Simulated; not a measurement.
**ClGeH₅OSi: single points with varied inputs**

Aim: run ClGeH₅OSi under a spread of inputs, and see what each costs and gives.

Computed with an electronic-structure code, Gaussian basis. Level: the settings change from run to run.

### Step 1. The geometry

The geometry comes from an earlier relaxation with PBE0-D4 in a triple-zeta def2 set; it is a stationary point, not always the lowest conformer.

SMILES `[SiH3][O][GeH2][Cl]`, 9 atoms, charge 0, spin multiplicity 1.

Atoms are counted from 1 here; the program's logs count them from 0.

Bond lengths: Si1–O2 1.643 Å, Si1–H5 1.485 Å, Si1–H6 1.489 Å, Si1–H7 1.483 Å, O2–Ge3 1.757 Å, Ge3–Cl4 2.151 Å, Ge3–H8 1.528 Å, Ge3–H9 1.532 Å. Angles: O2–Si1–H5 110.9°, O2–Si1–H6 110.6°, O2–Si1–H7 107.3°, H5–Si1–H6 108.9°, H5–Si1–H7 109.6°, H6–Si1–H7 109.6°, Si1–O2–Ge3 134.7°, O2–Ge3–Cl4 107.9°, O2–Ge3–H8 107.2°, O2–Ge3–H9 109.6°, Cl4–Ge3–H8 108.5°, Cl4–Ge3–H9 107.4°, H8–Ge3–H9 116.0°.

### Step 2. B2GP-PLYP/def2-TZVPP

This run has atoms shaken by 0.03 Å, a grid of angular degree 11, the search for lower states set to off.

in.yaml reads:

```yaml
crystal:
  periodic: [false, false, false]
  atoms:
    - {symbol: Si, position_ang: [0.020749, 1.502635, 0.248338]}
    - {symbol: O, position_ang: [-0.754533, 0.101891, -0.036178]}
    - {symbol: Ge, position_ang: [-0.283209, -1.577019, -0.273310]}
    - {symbol: Cl, position_ang: [1.459731, -1.946107, 0.991732]}
    - {symbol: H, position_ang: [0.579393, 1.655379, 1.593290]}
    - {symbol: H, position_ang: [1.213718, 1.672191, -0.698550]}
    - {symbol: H, position_ang: [-0.876988, 2.607320, -0.081429]}
    - {symbol: H, position_ang: [-1.371946, -2.483425, 0.145489]}
    - {symbol: H, position_ang: [0.190217, -1.659344, -1.760644]}
basis:
  gaussian: {orbitals: def2-TZVPP, final_grid: {core_spheres: 5, valence_spheres: 4, degree: 11}}
hamiltonian: {xc: {name: B2GP-PLYP}}
scf: {lower_state_search: off}
```

Launch:

```bash
$ dft run in.yaml --threads 4 --pin off --events-out ev --progress --plain --max-ram 10444MiB
```

The log of the run:

```text
Functional definition: B2GP-PLYP
  name "B2GP-PLYP"
  cite "Karton, Tarnopolsky, Lamère, Schatz & Martin, J. Phys. Chem. A 112, 12868 (2008) doi:10.1021/jp801805p"
  cite "Becke, Phys. Rev. A 38, 3098 (1988) doi:10.1103/PhysRevA.38.3098"
  cite "Lee, Yang & Parr, Phys. Rev. B 37, 785 (1988) doi:10.1103/PhysRevB.37.785"
  parameter a = 0.65
  parameter c = 0.36
  exchange = (1 - a)*b88_x + a*exact_x
  correlation = (1 - c)*lyp_c + c*(mp2_os + mp2_ss)
these checks for a lower state are left out or cut short: stability, starts, cluster_reference, orbital_swaps, neighbouring_geometries, increment
1390 factors; integrals over basis functions are off by at most 9.4e-4 eV
mean field evaluation 1: about -79013.9621 eV, gradient 4.6e1 eV
mean field evaluation 2: about -79014.1209 eV, gradient 4.6e1 eV
mean field evaluation 4: about -79017.5811 eV, gradient 3.6e0 eV
mean field evaluation 8: about -79017.6204 eV, gradient 4.1e-1 eV
mean field evaluation 16: about -79017.6207 eV, gradient 6.3e-5 eV
mean field -79017.62068347 eV, -2903.8440000505 hartree, gradient 5.4e-6 eV, S^2 0.000000; 0 other end points of the search recorded, 0 dependent functions left out
20 core orbitals not correlated: weight in the atoms' cores, before any rotation towards them, 1.000 or more for the frozen orbitals, at most 0.000 for the correlated occupied ones
reference -79017.62081764 eV, -2903.8440049811 hartree; 18, 18 occupied and 195, 195 virtual orbitals, 1390 factors
second order -25.21775413 eV of doubles, -0.00000000 eV of singles
Total energy: -79026.69920912 eV, -2904.1776297147 hartree
Checks for a lower state left out: stability, starts, cluster_reference, orbital_swaps, neighbouring_geometries, increment
```

Wall time 2.5 s (4 threads of Arm Neoverse V2, shared host); peak memory 0.53 GiB.

### Step 3. PBE/def2-SVPD

Set apart from the defaults: multiplicity 3, restricted open-shell orbitals, relativity set to scalar, the search for lower states set to light.

in.yaml reads:

```yaml
crystal:
  periodic: [false, false, false]
  atoms:
    - {symbol: Si, position_ang: [0.044491, 1.539713, 0.196230]}
    - {symbol: O, position_ang: [-0.751213, 0.117738, -0.014886]}
    - {symbol: Ge, position_ang: [-0.257949, -1.544245, -0.298811]}
    - {symbol: Cl, position_ang: [1.458265, -1.944325, 0.933852]}
    - {symbol: H, position_ang: [0.573589, 1.649415, 1.579271]}
    - {symbol: H, position_ang: [1.177024, 1.653325, -0.763136]}
    - {symbol: H, position_ang: [-0.928830, 2.630792, -0.053403]}
    - {symbol: H, position_ang: [-1.406254, -2.440783, 0.161538]}
    - {symbol: H, position_ang: [0.179277, -1.707929, -1.757656]}
basis:
  gaussian: {orbitals: def2-SVPD}
magnetization: {spin_polarized: false, initial_magnetization: 2}
hamiltonian: {xc: {name: PBE}, pseudopotentials: {relativity: scalar}}
scf: {lower_state_search: light}
output: {forces: true}
```

Same command.

The log of the run (excerpt; [...] marks lines left out):

```text
Functional definition: PBE
  name "PBE"
  cite "Perdew, Burke & Ernzerhof, Phys. Rev. Lett. 77, 3865 (1996) doi:10.1103/PhysRevLett.77.3865"
  parent pbe
[...]
1418 factors; their error is unknown
[...]
mean field -79524.64988297 eV, -2922.4769794556 hartree, gradient 6.0e-6 eV, S^2 2.000000; 12 other end points of the search recorded, 0 dependent functions left out
[...]
reference -79524.64994461 eV, -2922.4769817208 hartree; 39, 37 occupied and 113, 115 virtual orbitals, 1418 factors
Total energy: -79524.64994461 eV, -2922.4769817208 hartree
Relativity: scalar
Atom 0 at     0.044491     1.539713     0.196230 Å, force    -0.004230     1.826471     0.253272 eV/Å
Atom 1 at    -0.751213     0.117738    -0.014886 Å, force    -2.038286     1.497826    -0.380985 eV/Å
Atom 2 at    -0.257949    -1.544245    -0.298811 Å, force    -0.313566    -0.600633    -0.002646 eV/Å
Atom 3 at     1.458265    -1.944325     0.933852 Å, force     3.180046    -1.195597     2.050709 eV/Å
Atom 4 at     0.573589     1.649415     1.579271 Å, force     0.228785    -0.074916     0.384661 eV/Å
Atom 5 at     1.177024     1.653325    -0.763136 Å, force     0.388681    -0.174714    -0.228352 eV/Å
Atom 6 at    -0.928830     2.630792    -0.053403 Å, force    -0.059886     0.284282    -0.026261 eV/Å
Atom 7 at    -1.406254    -2.440783     0.161538 Å, force    -1.214549    -1.004136    -0.227573 eV/Å
Atom 8 at     0.179277    -1.707929    -1.757656 Å, force    -0.166994    -0.558582    -1.822825 eV/Å
Dipole moment:    -0.058025     0.228994    -0.092585 e Å
```

Wall time 20 s (4 threads of Arm Neoverse V2, shared host); peak memory 0.35 GiB.

Largest force 3.968 eV/Å, dipole 1.22 D.

### Step 4. HSE06/6-31G*

This run has charge +1, multiplicity 2, a grid of angular degree 47, finite nuclei.

in.yaml: that of step 3 with these lines changed.

```diff
@@ -13,6 +13,6 @@
 basis:
-  gaussian: {orbitals: def2-SVPD}
-magnetization: {spin_polarized: false, initial_magnetization: 2}
-hamiltonian: {xc: {name: PBE}, pseudopotentials: {relativity: scalar}}
-scf: {lower_state_search: light}
+  gaussian: {orbitals: "6-31G*", final_grid: {core_spheres: 20, valence_spheres: 16, degree: 47}, nuclear_model: gaussian}
+total_charge: 1
+magnetization: {spin_polarized: true, initial_magnetization: 1}
+hamiltonian: {xc: {name: HSE06}}
 output: {forces: true}
```

Same command.

The log of the run:

```text
Functional definition: HSE06
  name "HSE06"
  cite "Heyd, Scuseria & Ernzerhof, J. Chem. Phys. 118, 8207 (2003) doi:10.1063/1.1564060"
  cite "Krukau, Vydrov, Izmaylov & Scuseria, J. Chem. Phys. 125, 224106 (2006) doi:10.1063/1.2404663"
  cite "Heyd & Scuseria, J. Chem. Phys. 120, 7274 (2004) doi:10.1063/1.1668634"
  cite "Ernzerhof & Perdew, J. Chem. Phys. 109, 3313 (1998) doi:10.1063/1.476928"
  cite "Perdew, Burke & Ernzerhof, Phys. Rev. Lett. 77, 3865 (1996) doi:10.1103/PhysRevLett.77.3865"
  parent pbe
  parameter a = 0.25
  parameter omega = 0.11/bohr
  # The whole range is PBE's own exchange, as in plane waves. The composition of these papers is wPBEh.
  exchange = pbe_x - a*pbe_x_sr(omega) + a*exact_x_sr(omega)
  correlation = pbe_c
924 factors; integrals over basis functions are off by at most 9.6e-4 eV
112 factors; integrals over basis functions are off by at most 3.2e-7 eV
mean field evaluation 1: about -79001.1542 eV, gradient 5.3e1 eV
mean field evaluation 2: about -78865.2185 eV, gradient 1.4e2 eV
mean field evaluation 4: about -79008.1895 eV, gradient 2.4e1 eV
mean field evaluation 8: about -79012.4640 eV, gradient 6.9e-1 eV
mean field evaluation 16: about -79012.5551 eV, gradient 1.6e-2 eV
mean field evaluation 32: about -79012.5551 eV, gradient 3.4e-5 eV
mean field evaluation 64: about -79012.1257 eV, gradient 1.4e0 eV
mean field -79012.55513728 eV, -2903.6578446618 hartree, gradient 8.9e-6 eV, S^2 0.756742; 9 other end points of the search recorded, 0 dependent functions left out
the calculation of the forces begins
reference -79012.55517792 eV, -2903.6578461553 hartree; 38, 37 occupied and 60, 61 virtual orbitals, 924 factors
Total energy: -79012.55517792 eV, -2903.6578461553 hartree
Atom 0 at     0.044491     1.539713     0.196230 Å, force    -0.621259     2.048401    -0.082175 eV/Å
Atom 1 at    -0.751213     0.117738    -0.014886 Å, force    -0.262310    -0.181846    -0.356974 eV/Å
Atom 2 at    -0.257949    -1.544245    -0.298811 Å, force     0.180661    -1.206258     0.490562 eV/Å
Atom 3 at     1.458265    -1.944325     0.933852 Å, force    -0.050245     0.065971    -0.202491 eV/Å
Atom 4 at     0.573589     1.649415     1.579271 Å, force     0.302978    -0.254453     0.354567 eV/Å
Atom 5 at     1.177024     1.653325    -0.763136 Å, force     0.414959    -0.364739    -0.059820 eV/Å
Atom 6 at    -0.928830     2.630792    -0.053403 Å, force     0.067039    -0.186996     0.072757 eV/Å
Atom 7 at    -1.406254    -2.440783     0.161538 Å, force    -0.121896    -0.056295     0.068085 eV/Å
Atom 8 at     0.179277    -1.707929    -1.757656 Å, force     0.090072     0.136215    -0.284510 eV/Å
Dipole moment:    -0.098649     0.381243    -0.251111 e Å
```

It took 14 s on 4 threads of Arm Neoverse V2, shared host; peak memory 0.44 GiB.

Largest force 2.142 eV/Å, ⟨S²⟩ 0.757.

### Step 5. PBEsol/ANO-RCC-VTZP

in.yaml: that of step 4 with these lines changed.

```diff
@@ -13,6 +13,4 @@
 basis:
-  gaussian: {orbitals: "6-31G*", final_grid: {core_spheres: 20, valence_spheres: 16, degree: 47}, nuclear_model: gaussian}
-total_charge: 1
-magnetization: {spin_polarized: true, initial_magnetization: 1}
-hamiltonian: {xc: {name: HSE06}}
+  gaussian: {orbitals: ANO-RCC-VTZP}
+hamiltonian: {xc: {name: PBEsol}}
 output: {forces: true}
```

Same command.

The log of the run (excerpt; [...] marks lines left out):

```text
Functional definition: PBEsol
  name "PBEsol"
  cite "Perdew et al., Phys. Rev. Lett. 100, 136406 (2008) doi:10.1103/PhysRevLett.100.136406"
  cite "Perdew, Burke & Ernzerhof, Phys. Rev. Lett. 77, 3865 (1996) doi:10.1103/PhysRevLett.77.3865"
  parent pbesol
[...]
1628 factors; their error is unknown
[...]
mean field -79598.95527364 eV, -2925.2076521966 hartree, gradient 6.3e-5 eV, S^2 0.000000; 0 other end points of the search recorded, 0 dependent functions left out
[...]
reference -79598.95534773 eV, -2925.2076549193 hartree; 38, 38 occupied and 173, 173 virtual orbitals, 1628 factors
Total energy: -79598.95534773 eV, -2925.2076549193 hartree
Relativity: scalar
Atom 0 at     0.044491     1.539713     0.196230 Å, force     0.231902     0.231959     0.028898 eV/Å
Atom 1 at    -0.751213     0.117738    -0.014886 Å, force    -0.430821    -0.229765    -0.030574 eV/Å
Atom 2 at    -0.257949    -1.544245    -0.298811 Å, force    -0.004753    -0.189875    -0.119543 eV/Å
Atom 3 at     1.458265    -1.944325     0.933852 Å, force     0.097215    -0.035984     0.066601 eV/Å
Atom 4 at     0.573589     1.649415     1.579271 Å, force     0.074149     0.016123     0.203231 eV/Å
Atom 5 at     1.177024     1.653325    -0.763136 Å, force     0.162341     0.025868    -0.137559 eV/Å
Atom 6 at    -0.928830     2.630792    -0.053403 Å, force    -0.156295     0.129759    -0.037472 eV/Å
Atom 7 at    -1.406254    -2.440783     0.161538 Å, force     0.001848     0.031489     0.027337 eV/Å
Atom 8 at     0.179277    -1.707929    -1.757656 Å, force     0.024414     0.020426    -0.000917 eV/Å
Dipole moment:    -0.180871    -0.104975    -0.237303 e Å
```

Run time: 6 s. Hardware: 4 threads of Arm Neoverse V2, shared host; peak memory 0.44 GiB.

Largest force 0.489 eV/Å, dipole 1.52 D.

(Part 1 of 2 ends here.)
